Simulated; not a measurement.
**TiCo2: scans of the energy surface**

This session takes TiCo2 and sets out to get the zone-centre phonons and freeze in mode 1 at growing amplitude.

Program: an electronic-structure code. Level of theory: DFT PBEsol, scalar-relativistic, plane waves, PAW. These are calculated values, not measurements.

2 further runs of the same task are left out: 2 set aside as unsound or not needed. Runs told in other sessions of the task aren't counted.

## 1. The system as given

Symmetry: Fd-3m, No. 227, cubic system. Conventional cell: a = 6.553 Å, b = 6.553 Å, c = 6.553 Å, α = 90.00°, β = 90.00°, γ = 90.00°. Ti (site symmetry -43m) is surrounded by 12 Co at 2.72 Å and 4 Ti at 2.84 Å. Co (site symmetry -3m) has 6 Co at 2.32 Å and 6 Ti at 2.72 Å in its first shell of neighbours.

Structure file:

```cif
data_structure
_symmetry_space_group_name_H-M 'P 1'
_symmetry_Int_Tables_number 1
_cell_length_a 4.6334
_cell_length_b 4.6334
_cell_length_c 4.6334
_cell_angle_alpha 60.000
_cell_angle_beta 60.000
_cell_angle_gamma 60.000
_cell_volume 70.34
loop_
_atom_site_label
_atom_site_type_symbol
_atom_site_fract_x
_atom_site_fract_y
_atom_site_fract_z
_atom_site_occupancy
Ti1 Ti 0.50000 0.50000 0.50000 1
Ti2 Ti 0.75000 0.75000 0.75000 1
Co1 Co 0.12500 0.12500 0.12500 1
Co2 Co 0.62500 0.12500 0.12500 1
Co3 Co 0.12500 0.12500 0.62500 1
Co4 Co 0.12500 0.62500 0.12500 1
```

It is the result of an earlier relaxation at this level (volume 11.72 Å³/atom; gap on the mesh: none (metal)).

## 2. Zero of energy

Reference values: F = -25321.9124 eV; pressure 0.10 GPa; largest force 0.000 eV/Å; gap on the mesh none (metal). It was computed beforehand with the settings of the runs below.

## 3. Normal modes

The input, input.yaml:

```yaml
crystal:
  lattice:
    - [0.0, 3.2763183196, 3.2763183196]
    - [3.2763183196, 0.0, 3.2763183196]
    - [3.2763183196, 3.2763183196, 0.0]
  atoms:
    - { symbol: Ti, position: [0.5, 0.5, 0.5] }
    - { symbol: Ti, position: [0.75, 0.75, 0.75] }
    - { symbol: Co, position: [0.125, 0.125, 0.125] }
    - { symbol: Co, position: [0.625, 0.125, 0.125] }
    - { symbol: Co, position: [0.125, 0.125, 0.625] }
    - { symbol: Co, position: [0.125, 0.625, 0.125] }
basis:
  ecutwfc: 420
kpoints:
  mp_grid: { grid: [12, 12, 12] }
hamiltonian:
  xc: pbesol
scf:
  occupations: { method: gaussian, width: 0.15 }
output:
  eigenvalues: true
phonons:
  method: fd
  supercell: [1, 1, 1]
  amplitude: 0.02
  eigenvectors: true
  dielectric: false
```

Command:

```sh
> dft run input.yaml --threads 2 --pin off --max-ram 5120MiB --backend cpu --events-out ev --progress --plain --runs-dir out
```

Log (excerpt; [...] marks lines left out):

```text
Warning: RAYON_NUM_THREADS=2 ignored (pool sized by the plan → 2); use --threads N
[...]
Pseudopotentials: kind: paw
Pseudopotential: Ti, paw, valence charge 12, recommended cutoff 420 eV (normal), Ti.paw
Pseudopotential: Co, paw, valence charge 17, recommended cutoff 420 eV (normal), Co.paw
Functional definition: PBEsol
[...]
Crystal: 6 atoms, lattice volume = 70.338 Å³
Basis set: ecut = 420 eV, 1363 PW (Γ), exchange–correlation on 64×64×64 points (8 copies of the dense FFT grid, shifted against one another)
Bands: 56, of which v1, the nominal top of the filled ones, is band 46 counted from 1 (45 counted from 0)
Symmetry: 48 space group operations
k-points: 72 of 1728
[...]
SCF iter   1: F=—  HF=-25321.946150 eV  |F-HF|=—  |Δ(HF+E_count)|=         —  Δρ=2.69e-2  dr2=3.18e-1  ethr=1.77e-3  ⟨swp⟩=3.8  Hψ=11483  notcnv=0
[...]
Symmetry: 4 space group operations
[...]
SCF iter   9: F=-25321.910476 eV  HF=-25321.910476 eV  |F-HF|=1.09e-11  |Δ(HF+E_count)|=  3.64e-11  Δρ=2.14e-7  dr2=8.83e-12  ethr=1.00e-12  ⟨swp⟩=4.0  Hψ=94695  notcnv=0
[...]
SCF converged after 9 iterations
Free energy (F): -25321.912436 eV
[...]
E sigma→0 (E₀):  -25321.865840 eV
Entropy (-TS):   -0.093193 eV (-15.532 meV/atom)
Fermi energy:    18.289712 eV
[...]
--- Forces (eV/Å), atoms counted from 1 ---
  atom   1  Ti    -0.00000000    -0.00000000    -0.00000000
  atom   2  Ti    -0.00000000    -0.00000000    -0.00000000
  atom   3  Co     0.00000000    -0.00000000    -0.00000000
  atom   4  Co     0.00000000    -0.00000000    -0.00000000
  atom   5  Co     0.00000000    -0.00000000     0.00000000
  atom   6  Co     0.00000000    -0.00000000     0.00000000
[...]
--- Band table (eV; the first three rows and the last of 72) ---
[...]
--- Phonons: 2 displaced members + reference (amplitude 0.02 Å, Σ member SCF iterations 18) ---
  symmetry images taken by strict's conditions (phonons.symmetry_images: auto; settled by no image being taken that strict refuses)
  ASR residual: 3.248e-4 → 0.000e0 eV/Å²; symmetrization residual: 1.532e-4 eV/Å²
  largest component of a force at the reference: 6.9e-18 eV/Å
  ASR residual per site (eV/Å²): 1.72e-4 1.72e-4 3.25e-4 3.25e-4 3.25e-4 3.25e-4
  Γ frequencies (cm⁻¹): -30.95 -30.95 -30.95 0.00 0.00 0.00 167.19 167.19 167.19 202.12 202.12 245.70 245.70 245.70 310.71 310.71 310.71 393.26
  density of states and harmonic sums: on the 16×16×16 q-mesh, interpolated from the force constants of a 1×1×1 supercell (no non-analytic term)
  largest difference from the sums on the solved wave vectors: F 1.05e0 eV, S 1.55e-3 and C_V 4.99e-4 eV/K
[...]
```

Wall time 3.1 min (2 threads of Arm Neoverse V1, shared host); peak memory 1.5 GiB.

Wavenumbers in cm⁻¹, from the file of eigenvectors (i: imaginary; no LO–TO term): 1: 31i, 2: 31i, 3: 31i, 4: 0, 5: 0, 6: 0, 7: 167, 8: 167, 9: 167, 10: 202, 11: 202, 12: 246, 13: 246, 14: 246, 15: 311, 16: 311, 17: 311, 18: 393. Three modes near zero are the rigid translations.

## 4. Next: freezing in a mode

Mode 1 of the phonon run on this cell, counted from the lowest, is frozen in: each atom moves by x times its row below, so x is the largest displacement.

```
atom      ux      uy      uz
 Ti1   0.000   0.000   0.000
 Ti2   0.000   0.000   0.000
 Co3   0.408   0.408  -0.817
 Co4  -0.408  -0.408   0.000
 Co5   0.408   0.408   0.817
 Co6  -0.408  -0.408   0.000
```

## 5. x = -0.400 Å

The input, input.yaml:

```yaml
crystal:
  lattice:
    - [0.0, 3.2763183196, 3.2763183196]
    - [3.2763183196, 0.0, 3.2763183196]
    - [3.2763183196, 3.2763183196, 0.0]
  atoms:
    - { symbol: Ti, position: [0.5, 0.5, 0.5] }
    - { symbol: Ti, position: [0.75, 0.75, 0.75] }
    - { symbol: Co, position: [0.1748423231, 0.1748423231, 0.0253153538] }
    - { symbol: Co, position: [0.625, 0.125, 0.1748423231] }
    - { symbol: Co, position: [0.0751576769, 0.0751576769, 0.625] }
    - { symbol: Co, position: [0.125, 0.625, 0.1748423231] }
basis:
  ecutwfc: 420
kpoints:
  mp_grid: { grid: [12, 12, 12] }
hamiltonian:
  xc: pbesol
scf:
  occupations: { method: gaussian, width: 0.15 }
output:
  forces: true
  stress: true
  eigenvalues: true
```

Command:

```sh
> dft run input.yaml --threads 2 --pin off --max-ram 5120MiB --backend cpu --events-out ev --progress --plain --runs-dir out
```

Log (excerpt; [...] marks lines left out):

```text
Warning: RAYON_NUM_THREADS=2 ignored (pool sized by the plan → 2); use --threads N
[...]
[... 4 set-up lines as earlier in the session ...]
[...]
Crystal: 6 atoms, lattice volume = 70.338 Å³
Basis set: ecut = 420 eV, 1363 PW (Γ), exchange–correlation on 64×64×64 points (8 copies of the dense FFT grid, shifted against one another)
Bands: 56, of which v1, the nominal top of the filled ones, is band 46 counted from 1 (45 counted from 0)
[... 1 set-up line as earlier in the session ...]
Space group: Ima2 (ITA 46), of the structure as read, at distance tolerance 4.1e-5 Å
k-points: 280 of 1728 (time reversal used)
[...]
SCF iter   1: F=—  HF=-25321.587627 eV  |F-HF|=—  |Δ(HF+E_count)|=         —  Δρ=3.54e-2  dr2=6.67e-1  ethr=1.77e-3  ⟨swp⟩=3.4  Hψ=44605  notcnv=0
[...]
SCF iter   8: F=-25321.539609 eV  HF=-25321.539609 eV  |F-HF|=3.97e-8  |Δ(HF+E_count)|=   3.61e-8  Δρ=8.93e-6  dr2=5.45e-8  ethr=1.09e-10  ⟨swp⟩=8.0  Hψ=62305  notcnv=0
[...]
SCF converged after 8 iterations
Free energy (F): -25321.539609 eV
[...]
E sigma→0 (E₀):  -25321.503351 eV
Entropy (-TS):   -0.072515 eV (-12.086 meV/atom)
Fermi energy:    18.139882 eV
[...]
--- Forces (eV/Å), atoms counted from 1 ---
  atom   1  Ti    -0.06116352    -0.06116352     0.16009551
  atom   2  Ti    -0.06116352    -0.06116352    -0.16009551
  atom   3  Co     0.54874902     0.54874902    -0.94123709
  atom   4  Co    -0.48758486    -0.48758486     0.00000000
  atom   5  Co     0.54874902     0.54874902     0.94123709
  atom   6  Co    -0.48758486    -0.48758486    -0.00000000
[...]
--- Stress (GPa, compression-positive) ---
       -0.053466      -1.816332      -0.000000
       -1.816332      -0.053466       0.000000
        0.000000       0.000000       1.175333
  P = ⅓ Tr σ = 0.3561 GPa (3.561 kbar)
--- Band table (eV; the first three rows and the last of 280) ---
[...]
```

Wall time 55 s (2 threads of Arm Neoverse V1, shared host); peak memory 0.97 GiB.

## 6. x = 0.300 Å

The input, input.yaml:

```yaml
crystal:
  lattice:
    - [0.0, 3.2763183196, 3.2763183196]
    - [3.2763183196, 0.0, 3.2763183196]
    - [3.2763183196, 3.2763183196, 0.0]
  atoms:
    - { symbol: Ti, position: [0.5, 0.5, 0.5] }
    - { symbol: Ti, position: [0.75, 0.75, 0.75] }
    - { symbol: Co, position: [0.0876182577, 0.0876182577, 0.1997634846] }
    - { symbol: Co, position: [0.625, 0.125, 0.0876182577] }
    - { symbol: Co, position: [0.1623817423, 0.1623817423, 0.625] }
    - { symbol: Co, position: [0.125, 0.625, 0.0876182577] }
basis:
  ecutwfc: 420
kpoints:
  mp_grid: { grid: [12, 12, 12] }
hamiltonian:
  xc: pbesol
scf:
  occupations: { method: gaussian, width: 0.15 }
output:
  forces: true
  stress: true
  eigenvalues: true
```

Command:

```sh
> dft run input.yaml --threads 2 --pin off --max-ram 5120MiB --backend cpu --events-out ev --progress --plain --runs-dir out
```

Log (excerpt; [...] marks lines left out):

```text
[...]
SCF converged after 8 iterations
Free energy (F): -25321.780814 eV
[...]
E sigma→0 (E₀):  -25321.740153 eV
Entropy (-TS):   -0.081321 eV (-13.554 meV/atom)
Fermi energy:    18.191049 eV
[...]
--- Forces (eV/Å), atoms counted from 1 ---
  atom   1  Ti     0.03091725     0.03091725    -0.04081776
  atom   2  Ti     0.03091725     0.03091725     0.04081776
  atom   3  Co    -0.30203116    -0.30203116     0.43692979
  atom   4  Co     0.27111096     0.27111096     0.00000000
  atom   5  Co    -0.30203116    -0.30203116    -0.43692979
  atom   6  Co     0.27111096     0.27111096     0.00000000
[...]
--- Stress (GPa, compression-positive) ---
       -0.238703      -0.395430       0.000000
       -0.395430      -0.238703       0.000000
        0.000000       0.000000       0.003026
  P = ⅓ Tr σ = -0.1581 GPa (-1.581 kbar)
--- Band table (eV; the first three rows and the last of 280) ---
[...]
```

It took 55 s on 2 threads of Arm Neoverse V1, shared host; peak memory 0.97 GiB.

## 7. Point x = -0.200 Å

The input, input.yaml:

```yaml
crystal:
  lattice:
    - [0.0, 3.2763183196, 3.2763183196]
    - [3.2763183196, 0.0, 3.2763183196]
    - [3.2763183196, 3.2763183196, 0.0]
  atoms:
    - { symbol: Ti, position: [0.5, 0.5, 0.5] }
    - { symbol: Ti, position: [0.75, 0.75, 0.75] }
    - { symbol: Co, position: [0.1499211615, 0.1499211615, 0.0751576769] }
    - { symbol: Co, position: [0.625, 0.125, 0.1499211615] }
    - { symbol: Co, position: [0.1000788385, 0.1000788385, 0.625] }
    - { symbol: Co, position: [0.125, 0.625, 0.1499211615] }
basis:
  ecutwfc: 420
kpoints:
  mp_grid: { grid: [12, 12, 12] }
hamiltonian:
  xc: pbesol
scf:
  occupations: { method: gaussian, width: 0.15 }
output:
  forces: true
  stress: true
  eigenvalues: true
```

Command:

```sh
> dft run input.yaml --threads 2 --pin off --max-ram 5120MiB --backend cpu --events-out ev --progress --plain --runs-dir out
```

Log (excerpt; [...] marks lines left out):

```text
Warning: RAYON_NUM_THREADS=2 ignored (pool sized by the plan → 2); use --threads N
[...]
[... 4 set-up lines as earlier in the session ...]
[...]
Crystal: 6 atoms, lattice volume = 70.338 Å³
Basis set: ecut = 420 eV, 1363 PW (Γ), exchange–correlation on 64×64×64 points (8 copies of the dense FFT grid, shifted against one another)
Bands: 56, of which v1, the nominal top of the filled ones, is band 46 counted from 1 (45 counted from 0)
[... 2 set-up lines as earlier in the session ...]
k-points: 280 of 1728 (time reversal used)
[...]
SCF iter   1: F=—  HF=-25321.925637 eV  |F-HF|=—  |Δ(HF+E_count)|=         —  Δρ=3.20e-2  dr2=5.11e-1  ethr=1.77e-3  ⟨swp⟩=3.4  Hψ=44576  notcnv=0
[...]
SCF iter   8: F=-25321.886085 eV  HF=-25321.886085 eV  |F-HF|=2.52e-8  |Δ(HF+E_count)|=   2.49e-8  Δρ=7.37e-6  dr2=3.48e-8  ethr=1.09e-10  ⟨swp⟩=7.8  Hψ=60376  notcnv=0
[...]
SCF converged after 8 iterations
Free energy (F): -25321.886085 eV
[...]
E sigma→0 (E₀):  -25321.841145 eV
Entropy (-TS):   -0.089879 eV (-14.980 meV/atom)
Fermi energy:    18.243324 eV
[...]
--- Forces (eV/Å), atoms counted from 1 ---
  atom   1  Ti    -0.01011490    -0.01011490    -0.07737437
  atom   2  Ti    -0.01011490    -0.01011490     0.07737437
  atom   3  Co     0.10991711     0.10991711    -0.13391666
  atom   4  Co    -0.09979891    -0.09979891     0.00000000
  atom   5  Co     0.10991711     0.10991711     0.13391666
  atom   6  Co    -0.09979891    -0.09979891    -0.00000000
[...]
--- Stress (GPa, compression-positive) ---
       -0.069687       0.203788      -0.000000
        0.203788      -0.069687      -0.000000
       -0.000000       0.000000      -0.368971
  P = ⅓ Tr σ = -0.1694 GPa (-1.694 kbar)
--- Band table (eV; the first three rows and the last of 280) ---
[...]
```

It took 56 s on 2 threads of Arm Neoverse V1, shared host; peak memory 0.97 GiB.

[end of part 1 of 2]
